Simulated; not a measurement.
# Li vacancy in Li2Se, part 4 of 4

A defect calculation: Li vacancy in Li2Se, supercell of 48 sites, in the charges 0, -1.

DFT PBE, scalar-relativistic, plane waves, PAW. Earlier steps stand in the parts before.

## Step 13: Charge -1, second spin start

From the relaxed positions the run starts again with a total moment of 2 μB; the lower of the two states is kept.

Input file input.yaml:

```yaml
crystal:
  lattice:
    - [-6.0061205977, -6.0061205977, 6.0061205977]
    - [6.0061205977, -6.0061205977, -6.0061205977]
    - [6.0061205977, 6.0061205977, 6.0061205977]
  atoms:
    - { symbol: Li, position: [0.0042594566, 0.75, 0.0046606971] }
    - { symbol: Li, position: [0.5046606971, 0.5042594566, 0.75] }
    - { symbol: Li, position: [0.25, 0.5042594566, 0.0046606971] }
    - { symbol: Li, position: [-0.0046606971, 0.4953393029, 0.2495987595] }
    - { symbol: Li, position: [0.75, 0.75, 0.25] }
    - { symbol: Li, position: [0.5046606971, 0.75, 0.5042594566] }
    - { symbol: Li, position: [0.0042594566, 0.0046606971, 0.75] }
    - { symbol: Li, position: [0.75, 0.25, 0.75] }
    - { symbol: Li, position: [0.4957405434, 0.2504012405, -0.0042594566] }
    - { symbol: Li, position: [0.25, 0.25, 0.25] }
    - { symbol: Li, position: [-0.0046606971, 0.2495987595, 0.4953393029] }
    - { symbol: Li, position: [0.7495987595, 0.4953393029, 0.4953393029] }
    - { symbol: Li, position: [0.7504012405, -0.0042594566, -0.0042594566] }
    - { symbol: Li, position: [0.4957405434, -0.0042594566, 0.2504012405] }
    - { symbol: Li, position: [0.25, 0.0046606971, 0.5042594566] }
    - { symbol: Li, position: [0.25, 0.75, 0.2537876823] }
    - { symbol: Li, position: [0.0150763432, 0.75, 0.5150763432], spin: 0.2 }
    - { symbol: Li, position: [0.5, 0.5, 0.25] }
    - { symbol: Li, position: [0.25, 0.5150763432, 0.5150763432], spin: 0.2 }
    - { symbol: Li, position: [0.0150763432, 0.5150763432, 0.75], spin: 0.2 }
    - { symbol: Li, position: [0.7537876823, 0.75, 0.75] }
    - { symbol: Li, position: [0.4849236568, 0.75, -0.0150763432], spin: 0.2 }
    - { symbol: Li, position: [0.0, 0.0, 0.25] }
    - { symbol: Li, position: [0.7462123177, 0.2462123177, 0.2462123177] }
    - { symbol: Li, position: [0.5, 0.25, 0.5] }
    - { symbol: Li, position: [0.25, 0.2537876823, 0.75] }
    - { symbol: Li, position: [0.0, 0.25, 0.0] }
    - { symbol: Li, position: [0.75, 0.5, 0.0] }
    - { symbol: Li, position: [0.75, 0.0, 0.5] }
    - { symbol: Li, position: [0.4849236568, -0.0150763432, 0.75], spin: 0.2 }
    - { symbol: Li, position: [0.25, -0.0150763432, -0.0150763432], spin: 0.2 }
    - { symbol: Se, position: [-0.0112381996, 0.4887618004, 0.4887618004], spin: 0.2 }
    - { symbol: Se, position: [0.7531961612, 0.499389223, 0.75] }
    - { symbol: Se, position: [0.25, 0.2531961612, 0.499389223] }
    - { symbol: Se, position: [-0.000610777, 0.2531961612, 0.75] }
    - { symbol: Se, position: [0.7468038388, 0.2468038388, -0.0038069381] }
    - { symbol: Se, position: [0.500610777, 0.5038069381, 0.000610777] }
    - { symbol: Se, position: [0.25, 0.499389223, 0.2531961612] }
    - { symbol: Se, position: [0.7531961612, 0.75, 0.499389223] }
    - { symbol: Se, position: [0.500610777, 0.000610777, 0.5038069381] }
    - { symbol: Se, position: [0.25, 0.0112381996, 0.75], spin: 0.2 }
    - { symbol: Se, position: [0.0038069381, 0.000610777, 0.000610777] }
    - { symbol: Se, position: [0.7468038388, -0.0038069381, 0.2468038388] }
    - { symbol: Se, position: [0.4961930619, 0.2468038388, 0.2468038388] }
    - { symbol: Se, position: [0.5112381996, 0.75, 0.75], spin: 0.2 }
    - { symbol: Se, position: [0.25, 0.75, 0.0112381996], spin: 0.2 }
    - { symbol: Se, position: [-0.000610777, 0.75, 0.2531961612] }
  host:
    lattice:
      - [0.0, 3.0030602988, 3.0030602988]
      - [3.0030602988, 0.0, 3.0030602988]
      - [3.0030602988, 3.0030602988, 0.0]
    atoms:
      - { symbol: Li, position: [0.75, 0.75, 0.75] }
      - { symbol: Li, position: [0.25, 0.25, 0.25] }
      - { symbol: Se, position: [0.0, 0.0, 0.0] }
total_charge: -1
basis:
  ecutwfc: 420
  xc_grid: 2
kpoints:
  mp_grid: { grid: [2, 2, 2], shift: [0.5, 0.5, 0.5] }
hamiltonian:
  xc: pbe
scf:
  occupations: { method: gaussian, width: 0.01 }
output:
  forces: true
  stress: false
  eigenvalues: true
  populations: true
  charged_corrections:
    defect_position: [0.25, 0.75, 0.75]
    epsilon: [[8.208, 0.0, 0.0], [0.0, 8.208, 0.0], [0.0, 0.0, 8.208]]
magnetization:
  spin_polarized: true
relax:
  adjacent_minimum: "off"
  f_tol: 0.025
  max_steps: 45
```

The run is started by

```
$ dft run input.yaml --threads 4 --pin off --max-ram 6144MiB --backend cpu --events-out ev --progress --plain --runs-dir out
```

What it wrote, cut to the lines that bear on the results:

```text
Warning: RAYON_NUM_THREADS=4 ignored (pool sized by the plan → 4); use --threads N
[...]
Pseudopotentials: kind: paw
Pseudopotential: Li, paw, valence charge 3, recommended cutoff 420 eV (normal), Li.paw
Pseudopotential: Se, paw, valence charge 16, recommended cutoff 420 eV (normal), Se.paw
Functional definition: PBE
[...]
Crystal: 47 atoms, lattice volume = 866.647 Å³
Basis set: ecut = 420 eV, 16949 PW (Γ), exchange–correlation on 144×144×144 points (8 copies of the dense FFT grid, shifted against one another)
[...]
WARN: the starting moments were not kept: the SCF closed with an absolute magnetisation of 5.0e-4 μB, where they sum to 2 μB in size (10 sites). That is at most 0.1 of that sum. Measured as dr2_m measures the in/out step, that magnetisation stands 1.5e-9 eV from none, at or under the [...]
relax step   1: F+E_penalty+E_count = -93905.32073841 eV  Δ(F+E_penalty+E_count) = +0.000e0 eV  max|allowed force component| = 2.385e-2 eV/Å  Δτ_max = 0.0000 Å  (10 SCF iters, dr2 threshold 1.56e-5 eV, accepted)
[...]
Starting moments: Σ|m| = 2 μB on 10 of 47 sites; this step starts from the density that it was given
[...]
spin=Collinear: Resta preconditioning applied to the charge; magnetization (m = ρ↑ − ρ↓) channel mixes plain (no charge-response kernel on spin).
[...]
SCF iter   4: F=-93905.320739 eV  HF=-93905.320739 eV  |F-HF|=1.57e-9  |Δ(HF+E_count)|=    0.00e0  Δρ=2.19e-7 (↑1.89e-7 ↓2.19e-7)  dr2=5.88e-10  dr2_m=2.16e-10  M=0.000 μB ∫|m|=0.000 μB  ethr=2.40e-12  ⟨swp⟩=1.0  Hψ=2348  notcnv=0
[...]
```

## Step 14: The output, continued: Li vacancy (site c), charge -1, atoms relaxed at the host's cell, started again with a moment of 2 muB

The log, continued, cut to the lines that bear on the results:

```text
relax step   2: F+E_penalty+E_count = -93905.32073932 eV  Δ(F+E_penalty+E_count) = -9.033e-7 eV  max|allowed force component| = 2.384e-2 eV/Å  Δτ_max = 0.0000 Å  (4 SCF iters, accepted)
SCF converged after 4 iterations
Magnetization: 0.0000 μB (175.0000 up, 175.0000 down)
Absolute magnetization: 0.0001 μB (∫|ρ↑−ρ↓|, with the PAW one-centre terms)
Spin contamination: 0.0000 ħ² per cell (⟨S²⟩ above its minimum at these occupations)
[...]
  F (periodic)     = -93905.320739  (uncorrected; the corrections below are reported, never added to it)
[...]
  F Makov-Payne    = -93905.054991  (F + E_corr1; no measured alignment; for a localised charge, not one spread in a band: unchecked)
  no potential alignment in this run, which stands beside a crystal: run the host's input off dft write-host-input, and read the two finished runs by dft place-levels (neither reads a slab, a wire or a sheet, whose cell leaves a vacuum)
--- Band table (eV) ---
[...]
```

## Step 15: The output, continued: Li vacancy (site c), charge -1, atoms relaxed at the host's cell, started again with a moment of 2 muB

The log, continued, cut to the lines that bear on the results:

```text
[...]
--- Relaxed structure (2 steps of the walk, 2 accepted, 0 SCFs on fresh bases) ---
  F+E_penalty+E_count = -93905.32073932 eV   max|allowed force component| = 2.384e-2 eV/Å
  atoms:
    - { symbol: Li, position: [0.0042594566000000444, 0.75, 0.0046606971] }
    - { symbol: Li, position: [0.5046606971, 0.5042594566, 0.75] }
    - { symbol: Li, position: [0.25, 0.5042594566, 0.004660697100000014] }
[...]
    34     Se     17.1488     0.0000
    35     Se     17.1488     0.0000
    36     Se     17.1488     0.0000
    37     Se     17.1488     0.0000
    38     Se     17.1488     0.0000
    39     Se     17.1488     0.0000
    40     Se     17.1632    -0.0000
    41     Se     17.1488     0.0000
    42     Se     17.1488     0.0000
    43     Se     17.1488     0.0000
    44     Se     17.1632    -0.0000
    45     Se     17.1632    -0.0000
    46     Se     17.1488     0.0000
  spilling = 0.006553 (of n_electrons = 350.000000)
```

Run time: 99 s. Hardware: 4 threads of Arm Neoverse V2, shared host; peak memory 3.5 GiB.

The steps of the relaxation:

| step | energy from step 1 (eV/cell) | largest force component (eV/Å) |
| --- | --- | --- |
| 1 | 0.0000 | 0.0239 |
| 2 | 0.0000 | 0.0238 |

Step 1 is the start. Step 2 solves the same geometry again.

## Step 16: A further run, with the input changed

input.yaml: that of step 13 with these lines changed.

```diff
@@ -41,11 +41,11 @@
     - { symbol: Se, position: [-0.000610777, 0.2531961612, 0.75] }
-    - { symbol: Se, position: [0.7468038388, 0.2468038388, -0.0038069381] }
-    - { symbol: Se, position: [0.500610777, 0.5038069381, 0.000610777] }
+    - { symbol: Se, position: [0.7468038388, 0.2468038388, -0.0038069382] }
+    - { symbol: Se, position: [0.500610777, 0.5038069382, 0.000610777] }
     - { symbol: Se, position: [0.25, 0.499389223, 0.2531961612] }
     - { symbol: Se, position: [0.7531961612, 0.75, 0.499389223] }
-    - { symbol: Se, position: [0.500610777, 0.000610777, 0.5038069381] }
+    - { symbol: Se, position: [0.500610777, 0.000610777, 0.5038069382] }
     - { symbol: Se, position: [0.25, 0.0112381996, 0.75], spin: 0.2 }
     - { symbol: Se, position: [0.0038069381, 0.000610777, 0.000610777] }
-    - { symbol: Se, position: [0.7468038388, -0.0038069381, 0.2468038388] }
-    - { symbol: Se, position: [0.4961930619, 0.2468038388, 0.2468038388] }
+    - { symbol: Se, position: [0.7468038388, -0.0038069382, 0.2468038388] }
+    - { symbol: Se, position: [0.4961930618, 0.2468038388, 0.2468038388] }
     - { symbol: Se, position: [0.5112381996, 0.75, 0.75], spin: 0.2 }
@@ -66,4 +66,5 @@
   xc_grid: 2
+  ecutrho_ratio: 4
 kpoints:
-  mp_grid: { grid: [2, 2, 2], shift: [0.5, 0.5, 0.5] }
+  mp_grid: { grid: [1, 1, 1], shift: [0.5, 0.5, 0.5] }
 hamiltonian:
@@ -74,13 +75,4 @@
   forces: true
-  stress: false
   eigenvalues: true
-  populations: true
-  charged_corrections:
-    defect_position: [0.25, 0.75, 0.75]
-    epsilon: [[8.208, 0.0, 0.0], [0.0, 8.208, 0.0], [0.0, 0.0, 8.208]]
 magnetization:
   spin_polarized: true
-relax:
-  adjacent_minimum: "off"
-  f_tol: 0.025
-  max_steps: 45
```

The run is started by

```
$ dft run input.yaml --threads 4 --pin off --max-ram 6144MiB --backend cpu --events-out ev --progress --plain --runs-dir out
```

What it wrote, cut to the lines that bear on the results:

```text
Warning: RAYON_NUM_THREADS=4 ignored (pool sized by the plan → 4); use --threads N
[...]
Pseudopotentials: kind: paw
Pseudopotential: Li, paw, valence charge 3, recommended cutoff 420 eV (normal), Li.paw
Pseudopotential: Se, paw, valence charge 16, recommended cutoff 420 eV (normal), Se.paw
Functional definition: PBE
[...]
Crystal: 47 atoms, lattice volume = 866.647 Å³
Basis set: ecut = 420 eV, 16949 PW (Γ), exchange–correlation on 144×144×144 points (8 copies of the dense FFT grid, shifted against one another)
[...]
WARN: the starting moments were not kept: the SCF closed with an absolute magnetisation of 5.2e-5 μB, where they sum to 2 μB in size (10 sites). That is at most 0.1 of that sum. Measured as dr2_m measures the in/out step, that magnetisation stands 1.6e-11 eV from none, at or under the [...]
Free energy (F): -93905.841063 eV
[...]
E sigma→0 (E₀):  -93905.841063 eV
Fermi energy:    5.216946 eV
[...]
--- Forces (eV/Å), atoms counted from 1 ---
  atom   1  Li     0.01360251     0.01360251    -0.02057790
  atom   2  Li    -0.01360251     0.02057790     0.01360251
  atom   3  Li    -0.02057790     0.01360251     0.01360251
  atom   4  Li    -0.01360251    -0.02057790    -0.01360251
  atom   5  Li    -0.00000000    -0.00000000     0.00000000
  atom   6  Li    -0.01360251    -0.01360251    -0.02057790
  atom   7  Li     0.01360251     0.02057790    -0.01360251
  atom   8  Li    -0.00000000     0.00000000     0.00000000
[...]
--- Band table (eV) ---
[...]
```

Run time: 15 s. Hardware: 4 threads of Arm Neoverse V2, shared host; peak memory 2 GiB.

## Step 17: Can this result be trusted?

The program finished normally, with warnings (seeded moment not kept). Its log warns: «the starting moments were not kept: the SCF closed with an absolute magnetisation of 5.2e-5 μB, where they sum to 2 μB in size (10 sites) ...»

Look at the input: kpoints.mp_grid.grid is [1, 1, 1]. One k-point can't sample the Brillouin zone of so small a cell.

To undo it: set kpoints.mp_grid.grid to [2, 2, 2].

| run | ending | energy change | gap (eV) | force (eV/Å) | cycles | time |
| --- | --- | --- | --- | --- | --- | --- |
| step 13 | converged | 0 | 3.56 | 0.04 | - | 99 s |
| altered | converged | -11.1 meV/atom | 4.57 | 0.04 | 13 | 15 s |

Changing the k-point mesh moves the energy by -11.1 meV/atom, and the gap on the mesh goes from 3.56 to 4.57 eV. Sampling errors of the energy have no fixed sign. A gap read on a mesh depends on which points the mesh holds, and a coarse mesh shifts the density too.

Both starts end within 3 meV of each other, with 0.00 and 0.00 μB.

## Step 18: Energies of the defect

| charge | E(defect cell) - E(host) (eV) | image and alignment correction (eV) | over the neutral state, Fermi level at the valence top (eV) | formation energy (eV) | moment over the host's (μB) | largest move (Å) | neighbours |
| --- | --- | --- | --- | --- | --- | --- | --- |
| 0 | 207.800 | 0.000 | 0.000 | 3.11 | 1.00 | 0.15 | 4 Se at 2.71 Å, 6 Li at 2.85 Å |
| -1 | 210.944 | 0.319 | 0.062 | 3.18 | 0.00 | 0.18 | 4 Se at 2.72 Å, 6 Li at 2.82 Å |

Atoms are taken from and returned to the elements' standard states: Li -204.686 eV an atom at this level. Charged cells are corrected for image charges with the static dielectric tensor and aligned with the host's potential at far atoms (dft place-levels); the valence top of the host lies at 3.401 eV on the runs' scale, and no band-filling term is added.

| Fermi level (eV) | charge 0 | charge -1 |
| --- | --- | --- |
| 0.00 | 3.11 | 3.18 |
| 0.75 | 3.11 | 2.43 |
| 1.49 | 3.11 | 1.69 |
| 2.24 | 3.11 | 0.94 |
| 2.98 | 3.11 | 0.19 |

## Step 19: Outcome

This closing draws on all 4 parts.

| quantity | value |
| --- | --- |
| formation energy, neutral | 3.11 eV |
| moment, neutral | 1.00 μB |
| nearest atoms after relaxation, one image of each, neutral | 4 Se at 2.71 Å, 6 Li at 2.85 Å |
| level (0/-1) above the valence top | 0.06 eV |
| step 12, run with symmetry.detect false, ecutwfc 400 eV (against step 9) | 0.0 meV/atom |
| step 16, run with ecutrho_ratio 4, mp_grid.grid [1, 1, 1] (against step 13) | converged, 13 SCF cycles; not a sound result |

**Reading.** Forming the neutral defect takes 3.11 eV with the elements as reservoirs. That is the Li-rich limit, where a vacancy costs most; where Li is scarce it costs less. The neutral defect changes the cell's moment by 1.00 μB. Among the charges computed the stable one is 0 at the valence top, changing to -1 at 0.06 eV, in a gap of 2.98 eV. The alignment term, up to 0.05 eV here, is marked as doubtful by the program in a cell of this size. Levels are placed in the host's Kohn-Sham gap, which is usually too small at this level and squeezes them. A cell of 48 sites leaves finite-size errors of tenths of an eV, or more where the defect fills or empties host bands. A distortion of lower symmetry was not tried. Where the defect's electrons or holes spill into a band, band filling in so small a cell adds more. Starting moments were lost in some runs.
